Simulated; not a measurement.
# The germanium atom (triplet): wave-function methods side by side, aug-cc-pVTZ

Aim: climb from Hartree-Fock through coupled cluster and multireference methods for the germanium atom (triplet) at one geometry and basis, and see what each rung misses.

Computed with an electronic-structure code, Gaussian basis. Level: aug-cc-pVTZ, core rule «outside noble gas», up to 14 orbitals frozen.

Plan: UHF; CCSD(T) on ROHF; CCSD(T) on UHF; BCCD(T) on ROHF; CISD; CCSDT(Q) on ROHF; CCSDT(Q) on UHF; CASSCF and MRCISD+Q, 4 electrons in 4 orbitals; CASSCF and MRCISD+Q(relaxed), 4 electrons in 4 orbitals; CASSCF and NEVPT4(SD), 4 electrons in 4 orbitals; CASSCF and NEVPT2, 4 electrons in 4 orbitals.

## 1. The atom

A free atom, in its lowest state of this spin that the program finds. No spin-orbit coupling is included. The filled d shell of Ge may be among the frozen orbitals whatever the setting's name suggests; the logs give the count.

1 atom, charge 0, spin multiplicity 3.

In the tables R marks a restricted open-shell determinant and U an unrestricted one; 'valence' is the active space of 4 electrons in 4 orbitals; energies count from the table's Hartree-Fock row.

## 2. UHF

The input, in.yaml:

```yaml
crystal:
  periodic: [false, false, false]
  atoms:
    - {symbol: Ge, position_ang: [0.000000, 0.000000, 0.000000]}
basis:
  gaussian: {orbitals: aug-cc-pVTZ}
magnetization: {spin_polarized: true, initial_magnetization: 2}
hamiltonian: {xc: hf}
output: {orbitals: {seedname: orbitals}}
```

Run with:

```console
> dft run in.yaml --threads 1 --pin off --events-out ev --progress --plain --max-ram 2393MiB
```

The program printed:

```text
Functional definition: HF
  name "HF"
  cite "Fock, Z. Phys. 61, 126 (1930) doi:10.1007/BF01340294"
  parent pbe
  exchange = exact_x
  correlation = 0
375 factors; integrals over basis functions are off by at most 1.8e-4 eV
mean field evaluation 1: about -56473.2243 eV, gradient 3.9e0 eV
mean field evaluation 2: about -56473.2257 eV, gradient 4.0e0 eV
mean field evaluation 4: about -56473.4541 eV, gradient 2.3e-1 eV
mean field evaluation 8: about -56473.4545 eV, gradient 2.5e-5 eV
mean field evaluation 16: about -56473.4545 eV, gradient 1.7e-2 eV
mean field evaluation 32: about -56473.4540 eV, gradient 2.3e-1 eV
mean field -56473.45452960 eV, -2075.3611748803 hartree, gradient 2.8e-5 eV, S^2 2.011261; 0 other end points of the search recorded, 0 dependent functions left out
reference -56473.45452960 eV, -2075.3611748803 hartree; 17, 15 occupied and 42, 44 virtual orbitals, 375 factors
Total energy: -56473.45452960 eV, -2075.3611748803 hartree
```

Wall time 0.54 s (1 thread of Arm Neoverse V2, shared host).

From the report: ⟨S²⟩ of the determinant 2.011 (pure triplet: 2.00).

## 3. CCSD(T) on ROHF

The input, in.yaml:

```yaml
crystal:
  periodic: [false, false, false]
  atoms:
    - {symbol: Ge, position_ang: [0.000000, 0.000000, 0.000000]}
basis:
  gaussian: {orbitals: aug-cc-pVTZ}
magnetization: {spin_polarized: false, initial_magnetization: 2}
correlation: {method: ccsd_t, electrons: outside_noble_gas}
```

Launched as before.

The program printed:

```text
Functional definition: HF
  name "HF"
  cite "Fock, Z. Phys. 61, 126 (1930) doi:10.1007/BF01340294"
  parent pbe
  exchange = exact_x
  correlation = 0
375 factors; integrals over basis functions are off by at most 1.8e-4 eV
mean field evaluation 1: about -56472.9553 eV, gradient 3.7e0 eV
mean field evaluation 2: about -56472.9553 eV, gradient 3.7e0 eV
mean field evaluation 4: about -56473.3465 eV, gradient 7.4e-1 eV
mean field evaluation 8: about -56473.3498 eV, gradient 2.1e-2 eV
mean field evaluation 16: about -56473.3440 eV, gradient 7.3e-1 eV
mean field evaluation 32: about -56473.3360 eV, gradient 9.4e-1 eV
mean field evaluation 64: about -56473.3313 eV, gradient 1.1e0 eV
mean field -56473.34981682 eV, -2075.3573267567 hartree, gradient 5.6e-7 eV, S^2 2.000000; 4 other end points of the search recorded, 0 dependent functions left out
mean field evaluation 96: about -56473.2243 eV, gradient 3.9e0 eV
14 core orbitals not correlated: weight in the atoms' cores, before any rotation towards them, 1.000 or more for the frozen orbitals, at most 0.000 for the correlated occupied ones
reference -56473.34981682 eV, -2075.3573267567 hartree; 3, 1 occupied and 42, 44 virtual orbitals, 375 factors
second order -1.42118003 eV of doubles, -0.05745597 eV of singles
cycle   1  -1.76262243 eV  change   -2.8e-1 eV  update   4.7e-2
cycle   2  -1.86564182 eV  change   -1.0e-1 eV  update   1.7e-2
cycle   3  -1.87301505 eV  change   -7.4e-3 eV  update   4.3e-3
cycle   4  -1.87368106 eV  change   -6.7e-4 eV  update   8.6e-4
cycle   5  -1.87343649 eV  change    2.4e-4 eV  update   1.6e-4
cycle   6  -1.87354597 eV  change   -1.1e-4 eV  update   3.6e-5
cycle   7  -1.87351776 eV  change    2.8e-5 eV  update   7.7e-6
cycle   8  -1.87352167 eV  change   -3.9e-6 eV  update   1.5e-6
perturbative correction -0.05627256 eV, -0.0020679784 hartree
Total energy: -56475.27961105 eV, -2075.4282453866 hartree
```

Wall time 1.4 s (1 thread of Arm Neoverse V2, shared host).

From the report: correlation -1.9298 eV; T1 0.020; largest double amplitude 0.07.

## 4. CCSD(T) on UHF

The input, in.yaml:

```yaml
crystal:
  periodic: [false, false, false]
  atoms:
    - {symbol: Ge, position_ang: [0.000000, 0.000000, 0.000000]}
basis:
  gaussian: {orbitals: aug-cc-pVTZ}
magnetization: {spin_polarized: true, initial_magnetization: 2}
correlation: {method: ccsd_t, electrons: outside_noble_gas}
```

The command is unchanged.

The program printed:

```text
Functional definition: HF
  name "HF"
  cite "Fock, Z. Phys. 61, 126 (1930) doi:10.1007/BF01340294"
  parent pbe
  exchange = exact_x
  correlation = 0
375 factors; integrals over basis functions are off by at most 1.8e-4 eV
mean field evaluation 1: about -56473.2243 eV, gradient 3.9e0 eV
mean field evaluation 2: about -56473.2257 eV, gradient 4.0e0 eV
mean field evaluation 4: about -56473.4541 eV, gradient 2.3e-1 eV
mean field evaluation 8: about -56473.4545 eV, gradient 1.8e-6 eV
mean field evaluation 16: about -56472.4540 eV, gradient 6.2e0 eV
mean field evaluation 32: about -56473.4545 eV, gradient 2.5e-5 eV
mean field evaluation 64: about -56473.4545 eV, gradient 6.0e-4 eV
mean field -56473.45452960 eV, -2075.3611748803 hartree, gradient 2.0e-6 eV, S^2 2.011261; 3 other end points of the search recorded, 0 dependent functions left out
14 core orbitals not correlated: weight in the atoms' cores, before any rotation towards them, 1.000 or more for the frozen orbitals, at most 0.000 for the correlated occupied ones
reference -56473.45452960 eV, -2075.3611748803 hartree; 3, 1 occupied and 42, 44 virtual orbitals, 375 factors
second order -1.37909754 eV of doubles, -0.00000000 eV of singles
cycle   1  -1.66198993 eV  change   -2.8e-1 eV  update   4.8e-2
cycle   2  -1.77423671 eV  change   -1.1e-1 eV  update   1.8e-2
cycle   3  -1.78167191 eV  change   -7.4e-3 eV  update   4.5e-3
cycle   4  -1.78277414 eV  change   -1.1e-3 eV  update   9.5e-4
cycle   5  -1.78245892 eV  change    3.2e-4 eV  update   1.8e-4
cycle   6  -1.78261092 eV  change   -1.5e-4 eV  update   3.9e-5
cycle   7  -1.78256897 eV  change    4.2e-5 eV  update   8.2e-6
cycle   8  -1.78257380 eV  change   -4.8e-6 eV  update   1.6e-6
cycle   9  -1.78257468 eV  change   -8.8e-7 eV  update   3.6e-7
perturbative correction -0.05298906 eV, -0.0019473121 hartree
Total energy: -56475.29009334 eV, -2075.4286306036 hartree
```

Run time: 1.2 s. Hardware: 1 thread of Arm Neoverse V2, shared host.

From the report: ⟨S²⟩ of the determinant 2.011 (pure triplet: 2.00); correlation -1.8356 eV; T1 0.010; largest double amplitude 0.07.

## 5. BCCD(T) on ROHF

The input, in.yaml:

```yaml
crystal:
  periodic: [false, false, false]
  atoms:
    - {symbol: Ge, position_ang: [0.000000, 0.000000, 0.000000]}
basis:
  gaussian: {orbitals: aug-cc-pVTZ}
magnetization: {spin_polarized: false, initial_magnetization: 2}
correlation: {method: bccd_t, electrons: outside_noble_gas}
```

Launched as before.

The program printed:

```text
Functional definition: HF
  name "HF"
  cite "Fock, Z. Phys. 61, 126 (1930) doi:10.1007/BF01340294"
  parent pbe
  exchange = exact_x
  correlation = 0
375 factors; integrals over basis functions are off by at most 1.8e-4 eV
mean field evaluation 1: about -56472.9553 eV, gradient 3.7e0 eV
mean field evaluation 2: about -56472.9553 eV, gradient 3.7e0 eV
mean field evaluation 4: about -56473.3465 eV, gradient 7.4e-1 eV
mean field evaluation 8: about -56473.3498 eV, gradient 2.1e-2 eV
mean field evaluation 16: about -56473.3440 eV, gradient 7.3e-1 eV
mean field evaluation 32: about -56473.3360 eV, gradient 9.4e-1 eV
mean field evaluation 64: about -56473.3313 eV, gradient 1.1e0 eV
mean field -56473.34981682 eV, -2075.3573267567 hartree, gradient 5.6e-7 eV, S^2 2.000000; 4 other end points of the search recorded, 0 dependent functions left out
mean field evaluation 96: about -56473.2243 eV, gradient 3.9e0 eV
14 core orbitals not correlated: weight in the atoms' cores, before any rotation towards them, 1.000 or more for the frozen orbitals, at most 0.000 for the correlated occupied ones
reference -56473.34981682 eV, -2075.3573267567 hartree; 3, 1 occupied and 42, 44 virtual orbitals, 375 factors
second order -1.42118003 eV of doubles, -0.05745597 eV of singles
cycle   1  -1.76790555 eV  change   -2.9e-1 eV  update   4.7e-2
cycle   2  -1.86724751 eV  change   -9.9e-2 eV  update   1.7e-2
cycle   3  -1.87454738 eV  change   -7.3e-3 eV  update   4.3e-3
cycle   4  -1.87515527 eV  change   -6.1e-4 eV  update   8.7e-4
cycle   5  -1.87497959 eV  change    1.8e-4 eV  update   1.5e-4
cycle   6  -1.87504887 eV  change   -6.9e-5 eV  update   3.8e-5
cycle   7  -1.87504426 eV  change    4.6e-6 eV  update   9.5e-6
cycle   8  -1.87504157 eV  change    2.7e-6 eV  update   1.9e-6
perturbative correction -0.05458904 eV, -0.0020061104 hartree
Total energy: -56475.27944743 eV, -2075.4282393738 hartree
```

Wall time 1.5 s (1 thread of Arm Neoverse V2, shared host).

From the report: correlation -1.9296 eV; largest double amplitude 0.07.

## 6. CISD

in.yaml: that of step 5 with these lines changed.

```diff
@@ -7,2 +7,2 @@
 magnetization: {spin_polarized: false, initial_magnetization: 2}
-correlation: {method: bccd_t, electrons: outside_noble_gas}
+correlation: {active_space: {ras: {orbitals: [1, 2, 42], electrons: 4, max_holes: 2, max_particles: 2}, fixed_orbitals: true}}
```

The command is unchanged.

The program printed:

```text
Functional definition: HF
  name "HF"
  cite "Fock, Z. Phys. 61, 126 (1930) doi:10.1007/BF01340294"
  parent pbe
  exchange = exact_x
  correlation = 0
375 factors; integrals over basis functions are off by at most 1.8e-4 eV
mean field evaluation 1: about -56472.9553 eV, gradient 3.7e0 eV
mean field evaluation 2: about -56472.9553 eV, gradient 3.7e0 eV
mean field evaluation 4: about -56473.3465 eV, gradient 7.4e-1 eV
mean field evaluation 8: about -56473.3498 eV, gradient 2.1e-2 eV
mean field evaluation 16: about -56473.3365 eV, gradient 9.4e-1 eV
mean field evaluation 32: about -56472.9553 eV, gradient 3.7e0 eV
mean field -56473.34981682 eV, -2075.3573267567 hartree, gradient 5.6e-7 eV, S^2 2.000000; 3 other end points of the search recorded, 0 dependent functions left out
reference -56473.34981682 eV, -2075.3573267567 hartree; 17, 15 occupied and 42, 44 virtual orbitals, 375 factors
state -56475.22782232 eV, -2075.4263421859 hartree
Total energy: -56475.22782232 eV, -2075.4263421859 hartree
```

Wall time 1.5 s (1 thread of Arm Neoverse V2, shared host).

From the report: 2,878 determinants.

## 7. CCSDT(Q) on ROHF

The input, in.yaml:

```yaml
crystal:
  periodic: [false, false, false]
  atoms:
    - {symbol: Ge, position_ang: [0.000000, 0.000000, 0.000000]}
basis:
  gaussian: {orbitals: aug-cc-pVTZ}
magnetization: {spin_polarized: false, initial_magnetization: 2}
correlation: {method: ccsdt_q, electrons: outside_noble_gas}
```

Launched as before.

The program printed:

```text
Functional definition: HF
  name "HF"
  cite "Fock, Z. Phys. 61, 126 (1930) doi:10.1007/BF01340294"
  parent pbe
  exchange = exact_x
  correlation = 0
549 factors; integrals over basis functions are off by at most 4.0e-8 eV
mean field evaluation 1: about -56472.9552 eV, gradient 3.7e0 eV
mean field evaluation 2: about -56472.9553 eV, gradient 3.7e0 eV
mean field evaluation 4: about -56473.3466 eV, gradient 7.4e-1 eV
mean field evaluation 8: about -56473.3496 eV, gradient 1.9e-1 eV
mean field evaluation 16: about -56473.3466 eV, gradient 7.3e-1 eV
mean field evaluation 32: about -56472.3185 eV, gradient 6.0e0 eV
mean field evaluation 64: about -56473.2730 eV, gradient 3.8e0 eV
mean field evaluation 96: about -56473.3498 eV, gradient 3.8e-4 eV
mean field -56473.34981674 eV, -2075.3573267539 hartree, gradient 3.5e-6 eV, S^2 2.000000; 4 other end points of the search recorded, 0 dependent functions left out
14 core orbitals not correlated: weight in the atoms' cores, before any rotation towards them, 1.000 or more for the frozen orbitals, at most 0.000 for the correlated occupied ones
reference -56473.34981674 eV, -2075.3573267539 hartree; 3, 1 occupied and 42, 44 virtual orbitals, 549 factors
second order -1.42118076 eV of doubles, -0.05745602 eV of singles
cycle   1  -1.76262172 eV  change   -2.8e-1 eV  update   5.2e-2
cycle   2  -1.94152297 eV  change   -1.8e-1 eV  update   2.2e-2
cycle   3  -1.94164581 eV  change   -1.2e-4 eV  update   4.1e-3
cycle   4  -1.94555397 eV  change   -3.9e-3 eV  update   1.4e-3
cycle   5  -1.94481888 eV  change    7.4e-4 eV  update   4.2e-4
cycle   6  -1.94464905 eV  change    1.7e-4 eV  update   1.2e-4
cycle   7  -1.94471984 eV  change   -7.1e-5 eV  update   4.1e-5
cycle   8  -1.94472023 eV  change   -3.9e-7 eV  update   1.3e-5
cycle   9  -1.94471673 eV  change    3.5e-6 eV  update   4.9e-6
cycle  10  -1.94471813 eV  change   -1.4e-6 eV  update   1.9e-6
cycle  11  -1.94471794 eV  change    1.9e-7 eV  update   7.5e-7
cycle  12  -1.94471785 eV  change    9.7e-8 eV  update   1.6e-7
perturbative correction -0.00116024 eV, -0.0000426382 hartree
Total energy: -56475.29569483 eV, -2075.4288364548 hartree
```

It took 7 s on 1 thread of Arm Neoverse V2, shared host.

From the report: correlation -1.9459 eV; T1 0.021; largest double amplitude 0.07.

(Continued in part 2 of 2.)
